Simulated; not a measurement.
# Sn3PN: one candidate of a structure search, part 2 of 2

Aim: relax a trial structure of Sn3PN and see where it ends.

DFT PBE, scalar-relativistic, plane waves, PAW.

### Step 4. Coarse relaxation, continued

The end of the coarse run is made exact in the group found at a tolerance of 0.06 Å and reduced to its primitive cell.

The input, input.yaml:

```yaml
crystal:
  lattice:
    - [3.3233554141, 0.0, 0.0]
    - [0.0, 3.827887756, 4.2644662067]
    - [0.0, -3.827887756, 4.2644662067]
  atoms:
    - { symbol: Sn, position: [0.0, 0.6536606444, 0.2418880487] }
    - { symbol: Sn, position: [0.0, 0.2418880487, 0.6536606444] }
    - { symbol: Sn, position: [0.5, 0.1120269753, 0.1120269753] }
    - { symbol: P, position: [0.0, 0.7367698704, 0.7367698704] }
    - { symbol: "N", position: [0.5, 0.3636545011, 0.3636545011] }
basis:
  ecutwfc: 420
kpoints:
  mp_grid: { grid: [6, 4, 4] }
hamiltonian:
  xc: pbe
scf:
  occupations: { method: gaussian, width: 0.1 }
  lower_state_search: "off"
output:
  forces: true
  stress: true
  eigenvalues: true
relax:
  adjacent_minimum: "off"
  f_tol: 0.04
  max_steps: 70
  cell: { stress_tol: 0.4 }
```

Run with:

```sh
$ dft run input.yaml --threads 1 --pin off --max-ram 2560MiB --backend cpu --events-out ev --progress --plain --runs-dir out
```

Output, shortened:

```text
[...]
relax step   8: F+E_penalty+E_count = -19210.15013503 eV  Δ(F+E_penalty+E_count) = -1.691e-3 eV  max|allowed force component| = 7.902e-3 eV/Å  Δτ_max = 0.0000 Å  P = -0.009 GPa  Ω = 108.679 Å³  stress off target by 9.24e-2 GPa  SCF on the basis re-selected at this cell (its energy is not [...]
SCF converged after 6 iterations
Free energy (F): -19210.150135 eV
[...]
E sigma→0 (E₀):  -19210.139865 eV
[...]
    - [0.0, -3.6830690708288847, 4.426447027687755]
  atoms:
    - { symbol: Sn, position: [1.1590273710817045e-35, 0.6609354362451696, 0.2266750792788842] }
    - { symbol: Sn, position: [-2.8975684277042613e-36, 0.2266750792788842, 0.6609354362451696] }
    - { symbol: Sn, position: [0.5000000000000001, 0.1241470062174522, 0.1241470062174522] }
    - { symbol: P, position: [-2.8975684277042613e-36, 0.7297328248325268, 0.7297328248325268] }
    - { symbol: N, position: [0.5000000000000001, 0.36650969332596717, 0.36650969332596717] }
```

Wall time 77 s (1 thread of Arm Neoverse V1, shared host); peak memory 0.37 GiB.

### Step 5. Final relaxation

The end of the coarse run is made exact in the group found at a tolerance of 0.06 Å and reduced to its primitive cell.

The input, input.yaml:

```yaml
crystal:
  lattice:
    - [3.333104669, 0.0, 0.0]
    - [0.0, 3.6830690708, 4.4264470277]
    - [0.0, -3.6830690708, 4.4264470277]
  atoms:
    - { symbol: Sn, position: [0.0, 0.6609354362, 0.2266750793] }
    - { symbol: Sn, position: [0.0, 0.2266750793, 0.6609354362] }
    - { symbol: Sn, position: [0.5, 0.1241470062, 0.1241470062] }
    - { symbol: P, position: [0.0, 0.7297328248, 0.7297328248] }
    - { symbol: "N", position: [0.5, 0.3665096933, 0.3665096933] }
basis:
  ecutwfc: 420
kpoints:
  mp_grid: { grid: [12, 8, 8] }
hamiltonian:
  xc: pbe
scf:
  occupations: { method: gaussian, width: 0.1 }
output:
  forces: true
  stress: true
  eigenvalues: true
relax:
  adjacent_minimum: "off"
  f_tol: 0.01
  max_steps: 80
  cell: { stress_tol: 0.05 }
```

Run with:

```sh
$ dft run input.yaml --threads 1 --pin off --max-ram 2560MiB --backend cpu --events-out ev --progress --plain --runs-dir out
```

Output:

```text
Warning: RAYON_NUM_THREADS=1 ignored (pool sized by the plan → 1); use --threads N
[... 10 set-up lines as earlier in the session ...]
Crystal: 5 atoms, lattice volume = 108.679 Å³
Basis set: ecut = 420 eV, 2129 PW (Γ), exchange–correlation on 48×80×80 points (8 copies of the dense FFT grid, shifted against one another)
Bands: 32, of which v1, the nominal top of the filled ones, is band 26 counted from 1 (25 counted from 0)
[... 1 set-up line as earlier in the session ...]
Space group: Amm2 (ITA 38), of the structure as read, at distance tolerance 4.8e-5 Å
k-points: 147 of 768 (time reversal used)
[... 10 set-up lines as earlier in the session ...]
SCF iter   1: F=—  HF=-19210.220643 eV  |F-HF|=—  |Δ(HF+E_count)|=         —  Δρ=2.73e-3  dr2=2.02e-2  ethr=1.77e-3  ⟨swp⟩=7.4  Hψ=22132  notcnv=0
preconditioner: auto → Kerker (q_TF=auto, 2.413 Å⁻¹)  [metal: Δε(μ)=0.020 eV  Ē_g=17.428 eV  σ=0.100 eV  W_gap=0.11  n_scr=30 (ndim 8)  ℏωp=25.7 eV  f_vac=0.000  D(μ)=2.30/eV (n_scr^D=10)]
SCF iter   2: F=—  HF=-19210.216130 eV  |F-HF|=—  |Δ(HF+E_count)|=   4.51e-3  Δρ=1.61e-3  dr2=7.66e-3  ethr=3.89e-5  ⟨swp⟩=2.9  Hψ=9779  notcnv=0
SCF iter   3: F=—  HF=-19210.215400 eV  |F-HF|=—  |Δ(HF+E_count)|=   7.30e-4  Δρ=7.64e-4  dr2=9.16e-4  ethr=1.47e-5  ⟨swp⟩=2.9  Hψ=8413  notcnv=0
SCF iter   4: F=—  HF=-19210.215103 eV  |F-HF|=—  |Δ(HF+E_count)|=   2.96e-4  Δρ=3.84e-4  dr2=1.44e-4  ethr=1.76e-6  ⟨swp⟩=2.5  Hψ=8395  notcnv=0
SCF iter   5: F=—  HF=-19210.215064 eV  |F-HF|=—  |Δ(HF+E_count)|=   3.89e-5  Δρ=1.25e-4  dr2=1.25e-5  ethr=2.76e-7  ⟨swp⟩=2.0  Hψ=8349  notcnv=0
SCF iter   6: F=—  HF=-19210.215055 eV  |F-HF|=—  |Δ(HF+E_count)|=   9.31e-6  Δρ=4.40e-5  dr2=1.55e-6  ethr=2.40e-8  ⟨swp⟩=2.0  Hψ=8067  notcnv=0
SCF iter   7: F=-19210.215055 eV  HF=-19210.215055 eV  |F-HF|=4.69e-8  |Δ(HF+E_count)|=   5.63e-7  Δρ=6.97e-6  dr2=6.91e-8  ethr=1.92e-10  ⟨swp⟩=9.1  Hψ=25218  notcnv=0
SCF 1 converged in 7 iterations: F = -19210.215055 eV  dr2 = 6.91e-8
relax step   1: F+E_penalty+E_count = -19210.21505454 eV  Δ(F+E_penalty+E_count) = +0.000e0 eV  max|allowed force component| = 5.008e-2 eV/Å  Δτ_max = 0.0000 Å  P = -0.089 GPa  Ω = 108.679 Å³  (7 SCF iters, dr2 threshold 1.00e-7 eV, accepted)
Crystal: 5 atoms, lattice volume = 108.459 Å³
Basis set: ecut = 420 eV, 2117 PW (Γ), exchange–correlation on 48×80×80 points (8 copies of the dense FFT grid, shifted against one another)
Initial density: handed on by an earlier stage of this run
Initial wavefunctions: those handed on with the density
iter 1 solved again at ethr=3.37e-5 eV; its pass at ethr=3.10e-3 eV (dr2=1.75e-2 eV) is discarded
SCF iter   1: F=—  HF=-19210.232727 eV  |F-HF|=—  |Δ(HF+E_count)|=         —  Δρ=2.79e-3  dr2=1.77e-2  ethr=3.37e-5  ⟨swp⟩=1.7  Hψ=27633  notcnv=0
preconditioner: auto → Kerker (q_TF=auto, 2.414 Å⁻¹)  [metal: Δε(μ)=0.004 eV  Ē_g=17.436 eV  σ=0.100 eV  W_gap=0.02  n_scr=30 (ndim 8)  ℏωp=25.7 eV  f_vac=0.000  D(μ)=1.99/eV (n_scr^D=8)]
SCF iter   2: F=—  HF=-19210.230918 eV  |F-HF|=—  |Δ(HF+E_count)|=   1.81e-3  Δρ=1.42e-3  dr2=5.53e-3  ethr=3.37e-5  ⟨swp⟩=1.2  Hψ=4742  notcnv=0
SCF iter   3: F=—  HF=-19210.230137 eV  |F-HF|=—  |Δ(HF+E_count)|=   7.80e-4  Δρ=2.19e-4  dr2=1.27e-4  ethr=1.06e-5  ⟨swp⟩=1.8  Hψ=5085  notcnv=0
SCF iter   4: F=—  HF=-19210.230117 eV  |F-HF|=—  |Δ(HF+E_count)|=   2.06e-5  Δρ=6.65e-5  dr2=8.89e-6  ethr=2.45e-7  ⟨swp⟩=2.0  Hψ=6112  notcnv=0
SCF iter   5: F=—  HF=-19210.230116 eV  |F-HF|=—  |Δ(HF+E_count)|=   1.06e-6  Δρ=2.59e-5  dr2=1.33e-6  ethr=1.71e-8  ⟨swp⟩=2.4  Hψ=8529  notcnv=0
SCF iter   6: F=-19210.230116 eV  HF=-19210.230116 eV  |F-HF|=1.46e-8  |Δ(HF+E_count)|=   5.60e-8  Δρ=8.10e-6  dr2=1.06e-7  ethr=9.62e-10  ⟨swp⟩=8.0  Hψ=22005  notcnv=0
SCF 2 converged in 6 iterations: F = -19210.230116 eV  dr2 = 1.06e-7
relax step   2: F+E_penalty+E_count = -19210.23011576 eV  Δ(F+E_penalty+E_count) = -1.506e-2 eV  max|allowed force component| = 8.044e-2 eV/Å  Δτ_max = 0.0139 Å  P = +0.214 GPa  Ω = 108.459 Å³  energy of the carried Pulay correction = +1.734e-4 eV  (6 SCF iters, dr2 threshold 5.00e-7 eV, accepted)
Crystal: 5 atoms, lattice volume = 111.264 Å³
Basis set: ecut = 420 eV, 2177 PW (Γ), exchange–correlation on 48×80×80 points (8 copies of the dense FFT grid, shifted against one another)
iter 1 solved again at ethr=1.20e-4 eV; its pass at ethr=3.10e-3 eV (dr2=6.24e-2 eV) is discarded
SCF iter   1: F=—  HF=-19210.170136 eV  |F-HF|=—  |Δ(HF+E_count)|=         —  Δρ=7.38e-3  dr2=6.26e-2  ethr=1.20e-4  ⟨swp⟩=1.3  Hψ=33298  notcnv=0
preconditioner: auto → Kerker (q_TF=auto, 2.403 Å⁻¹)  [metal: Δε(μ)=0.008 eV  Ē_g=17.419 eV  σ=0.100 eV  W_gap=0.05  n_scr=26 (ndim 8)  ℏωp=25.4 eV  f_vac=0.000  D(μ)=1.34/eV (n_scr^D=6)]
SCF iter   2: F=—  HF=-19210.162176 eV  |F-HF|=—  |Δ(HF+E_count)|=   7.96e-3  Δρ=4.02e-3  dr2=1.90e-2  ethr=1.20e-4  ⟨swp⟩=1.1  Hψ=4735  notcnv=0
SCF iter   3: F=—  HF=-19210.159640 eV  |F-HF|=—  |Δ(HF+E_count)|=   2.54e-3  Δρ=7.48e-4  dr2=7.81e-4  ethr=3.66e-5  ⟨swp⟩=2.0  Hψ=5790  notcnv=0
SCF iter   4: F=—  HF=-19210.159639 eV  |F-HF|=—  |Δ(HF+E_count)|=   9.44e-7  Δρ=2.11e-4  dr2=6.54e-5  ethr=1.50e-6  ⟨swp⟩=2.1  Hψ=6339  notcnv=0
SCF iter   5: F=—  HF=-19210.159692 eV  |F-HF|=—  |Δ(HF+E_count)|=   5.28e-5  Δρ=7.50e-5  dr2=1.40e-5  ethr=1.26e-7  ⟨swp⟩=2.4  Hψ=8287  notcnv=0
SCF iter   6: F=—  HF=-19210.159693 eV  |F-HF|=—  |Δ(HF+E_count)|=   1.32e-6  Δρ=2.77e-5  dr2=1.60e-6  ethr=2.70e-8  ⟨swp⟩=2.5  Hψ=7191  notcnv=0
SCF iter   7: F=-19210.159693 eV  HF=-19210.159693 eV  |F-HF|=4.19e-8  |Δ(HF+E_count)|=   1.73e-8  Δρ=8.03e-6  dr2=1.02e-7  ethr=9.62e-10  ⟨swp⟩=8.3  Hψ=22026  notcnv=0
SCF 3 converged in 7 iterations: F = -19210.159693 eV  dr2 = 1.02e-7
relax step   3: F+E_penalty+E_count = -19210.15969322 eV  Δ(F+E_penalty+E_count) = +7.042e-2 eV  max|allowed force component| = 4.135e-1 eV/Å  Δτ_max = 0.0967 Å  P = -0.336 GPa  Ω = 111.264 Å³  energy of the carried Pulay correction = -2.012e-3 eV  (7 SCF iters, dr2 threshold 5.00e-7 eV, rejected (line search))
[... from here on, the SCF cycles and remarks between the steps are left out ...]
relax step   4: F+E_penalty+E_count = -19210.23902831 eV  Δ(F+E_penalty+E_count) = -8.913e-3 eV  max|allowed force component| = 1.409e-1 eV/Å  Δτ_max = 0.0289 Å  P = +0.084 GPa  Ω = 108.860 Å³  energy of the carried Pulay correction = -1.428e-4 eV  (11 SCF iters, accepted)
relax step   5: F+E_penalty+E_count = -19210.23344478 eV  Δ(F+E_penalty+E_count) = +5.584e-3 eV  max|allowed force component| = 4.880e-2 eV/Å  Δτ_max = 0.0363 Å  P = -0.502 GPa  Ω = 110.131 Å³  energy of the carried Pulay correction = -1.136e-3 eV  (6 SCF iters, dr2 threshold 5.00e-7 eV, rejected (line search))
relax step   6: F+E_penalty+E_count = -19210.24540803 eV  Δ(F+E_penalty+E_count) = -6.380e-3 eV  max|allowed force component| = 1.254e-2 eV/Å  Δτ_max = 0.0169 Å  P = -0.055 GPa  Ω = 109.257 Å³  energy of the carried Pulay correction = -4.543e-4 eV  (10 SCF iters, accepted)
relax step   7: F+E_penalty+E_count = -19210.24552098 eV  Δ(F+E_penalty+E_count) = -1.129e-4 eV  max|allowed force component| = 1.533e-2 eV/Å  Δτ_max = 0.0093 Å  P = +0.014 GPa  Ω = 109.126 Å³  energy of the carried Pulay correction = -3.514e-4 eV  (6 SCF iters, dr2 threshold 3.68e-8 eV, accepted)
relax step   8: F+E_penalty+E_count = -19210.24558507 eV  Δ(F+E_penalty+E_count) = -6.409e-5 eV  max|allowed force component| = 8.903e-4 eV/Å  Δτ_max = 0.0056 Å  P = +0.006 GPa  Ω = 109.139 Å³  energy of the carried Pulay correction = -3.614e-4 eV  (6 SCF iters, dr2 threshold 1.47e-8 eV, accepted)
relax step   9: F+E_penalty+E_count = -19210.24729027 eV  Δ(F+E_penalty+E_count) = -1.705e-3 eV  max|allowed force component| = 1.097e-3 eV/Å  Δτ_max = 0.0000 Å  P = +0.025 GPa  Ω = 109.139 Å³  stress off target by 5.38e-2 GPa  SCF on the basis re-selected at this cell (its energy is not comparable with the rows above)  (6 SCF iters)
relax step  10: F+E_penalty+E_count = -19210.24725439 eV  Δ(F+E_penalty+E_count) = +3.588e-5 eV  max|allowed force component| = 2.901e-3 eV/Å  Δτ_max = 0.0009 Å  P = -0.017 GPa  Ω = 109.203 Å³  energy of the carried Pulay correction = -5.102e-5 eV  (6 SCF iters, dr2 threshold 7.22e-9 eV, accepted)
iter 1 solved again at ethr=5.33e-7 eV; its pass at ethr=3.10e-3 eV (dr2=2.77e-4 eV) is discarded
SCF iter   1: F=—  HF=-19210.247290 eV  |F-HF|=—  |Δ(HF+E_count)|=         —  Δρ=4.14e-6  dr2=1.05e-8  ethr=5.33e-7  ⟨swp⟩=3.1  Hψ=32924  notcnv=0
eigensolver tolerance schedule: the retry pair's looser diagonalisation over-reported the residual by 26410.04 of it (diagonalisation noise at an unbounded share of the residual, at the tolerance the schedule requests for it); recorded, not acted on — ethr = c·dr2/N_el stays at c = 1.0e-1
SCF iter   2: F=—  HF=-19210.247306 eV  |F-HF|=—  |Δ(HF+E_count)|=   1.58e-5  Δρ=2.56e-6  dr2=4.46e-9  ethr=2.02e-11  ⟨swp⟩=4.0  Hψ=13548  notcnv=0
SCF iter   3: F=—  HF=-19210.247306 eV  |F-HF|=—  |Δ(HF+E_count)|=  1.49e-10  Δρ=1.72e-6  dr2=1.83e-9  ethr=8.57e-12  ⟨swp⟩=1.1  Hψ=4716  notcnv=0
SCF iter   4: F=—  HF=-19210.247306 eV  |F-HF|=—  |Δ(HF+E_count)|=  4.69e-10  Δρ=2.67e-7  dr2=6.60e-11  ethr=3.51e-12  ⟨swp⟩=2.0  Hψ=6358  notcnv=0
iter 5 did not close the SCF: its close was put off for the readings that it lacked (scf_convergence_deferred on its scf_iter line)
SCF iter   5: F=-19210.247306 eV  HF=-19210.247306 eV  |F-HF|=3.64e-12  |Δ(HF+E_count)|=  3.64e-12  Δρ=5.57e-8  dr2=6.25e-12  ethr=1.00e-12  ⟨swp⟩=1.0  Hψ=4707  notcnv=0
iter 6 did not close the SCF: its close was put off for the readings that it lacked (scf_convergence_deferred on its scf_iter line)
SCF iter   6: F=-19210.247306 eV  HF=-19210.247306 eV  |F-HF|=0.00e0  |Δ(HF+E_count)|=  3.64e-12  Δρ=2.11e-8  dr2=1.12e-12  ethr=1.00e-12  ⟨swp⟩=1.1  Hψ=4712  notcnv=0
iter 7 did not close the SCF: its close was put off for the readings that it lacked (scf_convergence_deferred on its scf_iter line)
SCF iter   7: F=-19210.247306 eV  HF=-19210.247306 eV  |F-HF|=0.00e0  |Δ(HF+E_count)|=  3.64e-12  Δρ=9.18e-9  dr2=9.57e-14  ethr=1.00e-12  ⟨swp⟩=1.1  Hψ=4719  notcnv=0
iter 8 did not close the SCF: its close was put off for the readings that it lacked (scf_convergence_deferred on its scf_iter line)
SCF iter   8: F=-19210.247306 eV  HF=-19210.247306 eV  |F-HF|=0.00e0  |Δ(HF+E_count)|=  3.64e-12  Δρ=2.98e-9  dr2=8.77e-15  ethr=1.00e-12  ⟨swp⟩=1.1  Hψ=4721  notcnv=0
SCF iter   9: F=-19210.247306 eV  HF=-19210.247306 eV  |F-HF|=3.64e-12  |Δ(HF+E_count)|=  1.09e-11  Δρ=1.07e-9  dr2=1.16e-15  ethr=1.00e-12  ⟨swp⟩=4.0  Hψ=14025  notcnv=0
SCF 11 converged in 9 iterations: F = -19210.247306 eV  dr2 = 1.16e-15
relax step  11: F+E_penalty+E_count = -19210.24730615 eV  Δ(F+E_penalty+E_count) = -5.176e-5 eV  max|allowed force component| = 2.908e-3 eV/Å  Δτ_max = 0.0000 Å  P = -0.017 GPa  Ω = 109.203 Å³  stress off target by 2.29e-2 GPa  SCF on the basis re-selected at this cell (its energy is not comparable with the rows above)  (9 SCF iters)
basis re-selected at this cell: Δ(F+E_penalty+E_count) = -5.176e-5 eV, ΔP = -0.000 GPa vs the last step (what re-selecting the basis moved, of the pressure what is left beyond the Pulay correction that the steps carried, after the strain that the cell walked since its last selection, with what the two solves' SCF thresholds leave and, on support functions, any second-order correction that the steps lacked; it is no measure of the basis error at this ecutwfc). This SCF's stress stands 2.29e-2 GPa from its target on what of the cell is left free (relax.cell.stress_tol is 5.00e-2 GPa) and its largest allowed force component is 2.91e-3 eV/Å (relax.f_tol is 1.00e-2 eV/Å): within both
SCF converged after 9 iterations
Free energy (F): -19210.247306 eV
Harris-Foulkes:  -19210.247306 eV  (|F-HF|=3.64e-12)
Internal energy: -19210.241461 eV  (E = F + TS)
E sigma→0 (E₀):  -19210.244383 eV
Entropy (-TS):   -0.005845 eV (-1.169 meV/atom)
Fermi energy:    9.697270 eV
--- Per-component energies (eV) ---
  E_band       = -260.038817
  E_kinetic    = 752.634074
  E_local      = -3320.683798  (includes V_loc(G=0)·N_el)
  E_nonlocal   = -16.888110
  E_hartree    = 1918.712649
  E_xc         = -1267.023341
  E_vxc        = -422.214755  (∫ρ·V_xc dr)
  E_paw        = -13104.179478  (= ΣΔE_a)
  E_vpaw       = -1090.311617  (= ΣTr[D̂ρ^β])
  E_aug_tail   = 0.000091  (compensation charges beyond the density's cutoff)
  E_ewald      = -4172.813548
  E_smearing   = -0.005845  (= −TS)
  E_closure    = 0.000000  (closes the sum)
  Σ components = -19210.247306   (vs F -19210.247306, Δ=0.00e0)
--- Forces (eV/Å), atoms counted from 1 ---
  atom   1  Sn    -0.00000000    -0.00274716    -0.00066396
  atom   2  Sn     0.00000000     0.00274716    -0.00066396
  atom   3  Sn    -0.00000000    -0.00000000     0.00290787
  atom   4  P     -0.00000000    -0.00000000    -0.00001823
  atom   5  N      0.00000000     0.00000000    -0.00156177
  max |Σ_I F_I| component: 4.45e-8 eV/Å
--- Stress (GPa, compression-positive) ---
       -0.009633      -0.000000      -0.000000
       -0.000000      -0.022904      -0.000000
       -0.000000      -0.000000      -0.019635
  P = ⅓ Tr σ = -0.0174 GPa (-0.174 kbar)
--- Band table (eV; the first three rows and the last of 147) ---
  k-point 0: bands = ["-11.9815", "-11.9403", "-11.8924", "-11.8402", "-11.8271", "-11.8151", "-11.8056", "-11.7750", "-11.7677", "-11.7525", "-11.7508", "-11.6904", "-11.6147", "-11.5955", "-11.5543", "-5.5143", "-0.9409", "1.4636", "1.5524", "3.4708", "4.9604", "6.0340", "6.8992", "7.4196", "8.1098", "11.3494", "11.8025", "12.1411", "13.7446", "14.5500", "15.1407", "15.5943"]
  k-point 1: bands = ["-11.9803", "-11.9411", "-11.8935", "-11.8406", "-11.8286", "-11.8118", "-11.8015", "-11.7747", "-11.7678", "-11.7560", "-11.7511", "-11.6881", "-11.6156", "-11.5970", "-11.5550", "-5.5049", "-0.9680", "1.2054", "1.8133", "3.3271", "5.1622", "6.1370", "6.7474", "7.4259", "8.4335", "11.1089", "11.8066", "12.0465", "13.8844", "14.2784", "15.1265", "15.4629"]
  k-point 2: bands = ["-11.9769", "-11.9433", "-11.8956", "-11.8405", "-11.8309", "-11.8066", "-11.7927", "-11.7751", "-11.7682", "-11.7617", "-11.7519", "-11.6823", "-11.6185", "-11.6011", "-11.5567", "-5.4817", "-1.0397", "0.9948", "2.0243", "3.0842", "5.6048", "5.8977", "7.2422", "7.4414", "8.8301", "10.5402", "11.8167", "12.0012", "13.1090", "14.5400", "15.2233", "15.2507"]
  k-point 146: bands = ["-11.9954", "-11.9159", "-11.8803", "-11.8546", "-11.8477", "-11.8309", "-11.8267", "-11.7601", "-11.7265", "-11.6986", "-11.6852", "-11.6351", "-11.6175", "-11.5822", "-11.5374", "-4.2439", "0.7361", "1.8731", "3.3477", "4.1881", "4.6077", "4.6364", "6.3680", "7.8954", "9.1644", "9.7046", "10.0248", "10.5448", "11.3386", "12.2284", "12.3353", "13.7041"]
--- Relaxed structure (9 steps of the walk, 7 accepted, 2 SCFs on fresh bases) ---
  F+E_penalty+E_count = -19210.24730615 eV   max|allowed force component| = 2.908e-3 eV/Å   (the final SCF, on the basis selected at the relaxed cell)
  cell:  # Å, volume = 109.2025 Å³
    - [3.2037939209771737, 8.743556084126363e-33, -2.1522599591695664e-33]
    - [6.803343589552038e-33, 3.8069127708549027, 4.476774922338381]
    - [-1.2519854557665205e-32, -3.8069127708549027, 4.476774922338381]
  atoms:
    - { symbol: Sn, position: [3.698039176122348e-34, 0.6547647229028744, 0.23308523788540159] }
    - { symbol: Sn, position: [8.089460697767712e-35, 0.23308523788540159, 0.6547647229028744] }
    - { symbol: Sn, position: [0.5, 0.12331864094939203, 0.12331864094939203] }
    - { symbol: P, position: [-1.5023284152996967e-34, 0.7333089007747617, 0.7333089007747617] }
    - { symbol: N, position: [0.5, 0.3635225372875702, 0.3635225372875702] }
```

It took 10 min on 1 thread of Arm Neoverse V1, shared host; peak memory 0.65 GiB.

The steps of the relaxation:

```
step  E - E(step 1) (eV/cell)  largest force component (eV/Å)  pressure (GPa)  volume (Å³)
   1                   0.0000                          0.0501           -0.09       108.68
   2                  -0.0151                          0.0804            0.21       108.46
   3                   0.0554                          0.4135           -0.34       111.26
   4                  -0.0240                          0.1409            0.08       108.86
   5                  -0.0184                          0.0488           -0.50       110.13
   6                  -0.0304                          0.0125           -0.06       109.26
   7                  -0.0305                          0.0153            0.01       109.13
   8                  -0.0305                          0.0009            0.01       109.14
   9                  -0.0322                          0.0011            0.02       109.14
  10                  -0.0322                          0.0029           -0.02       109.20
  11                  -0.0323                          0.0029           -0.02       109.20
```

Step 1 is the start. Steps 9, 11 each repeat the geometry before them on a plane-wave basis chosen anew, so the energy can jump there without any move. Steps 3, 5 were tried and not accepted.

Lengths and angles in the start's conventional setting:

|  | before | after | change |
| --- | --- | --- | --- |
| a (Å) | 3.333 | 3.204 | -3.9 % |
| b (Å) | 7.366 | 7.614 | +3.4 % |
| c (Å) | 8.853 | 8.954 | +1.1 % |
| volume (Å³/atom) | 21.74 | 21.84 | +0.5 % |
| shortest distance (Å) | 2.146 | 2.151 | +0.2 % |
| space group (0.01 Å) | Amm2 | Amm2 | same |

Forces and stress were held to the start's 4 operations: a distortion of lower symmetry was not tested.

### Step 6. Summary of results

This closing draws on all 2 parts. Changes of volume or cell count from the first structure of part 1.

| quantity | value |
| --- | --- |
| symmetry at the end (tolerance 0.05 Å) | space group Amm2 (No. 38) |
| conventional cell | a = 3.204 Å, b = 7.614 Å, c = 8.954 Å, α = 90.00°, β = 90.00°, γ = 90.00° |
| volume | 21.84 Å³/atom |
| energy over the elements (uncorrected; H, N, O, F and Cl as molecules), grey Sn, black P | +0.42 eV/atom |
| gap on the mesh | none (metal) |

The space group Amm2 (No. 38) is kept, and the volume per atom grows by 14.3 % from the first guess. The formation energy is positive, so the separate elements lie lower. No finished test with a distortion of lower symmetry is shown, so the end may be a saddle point.
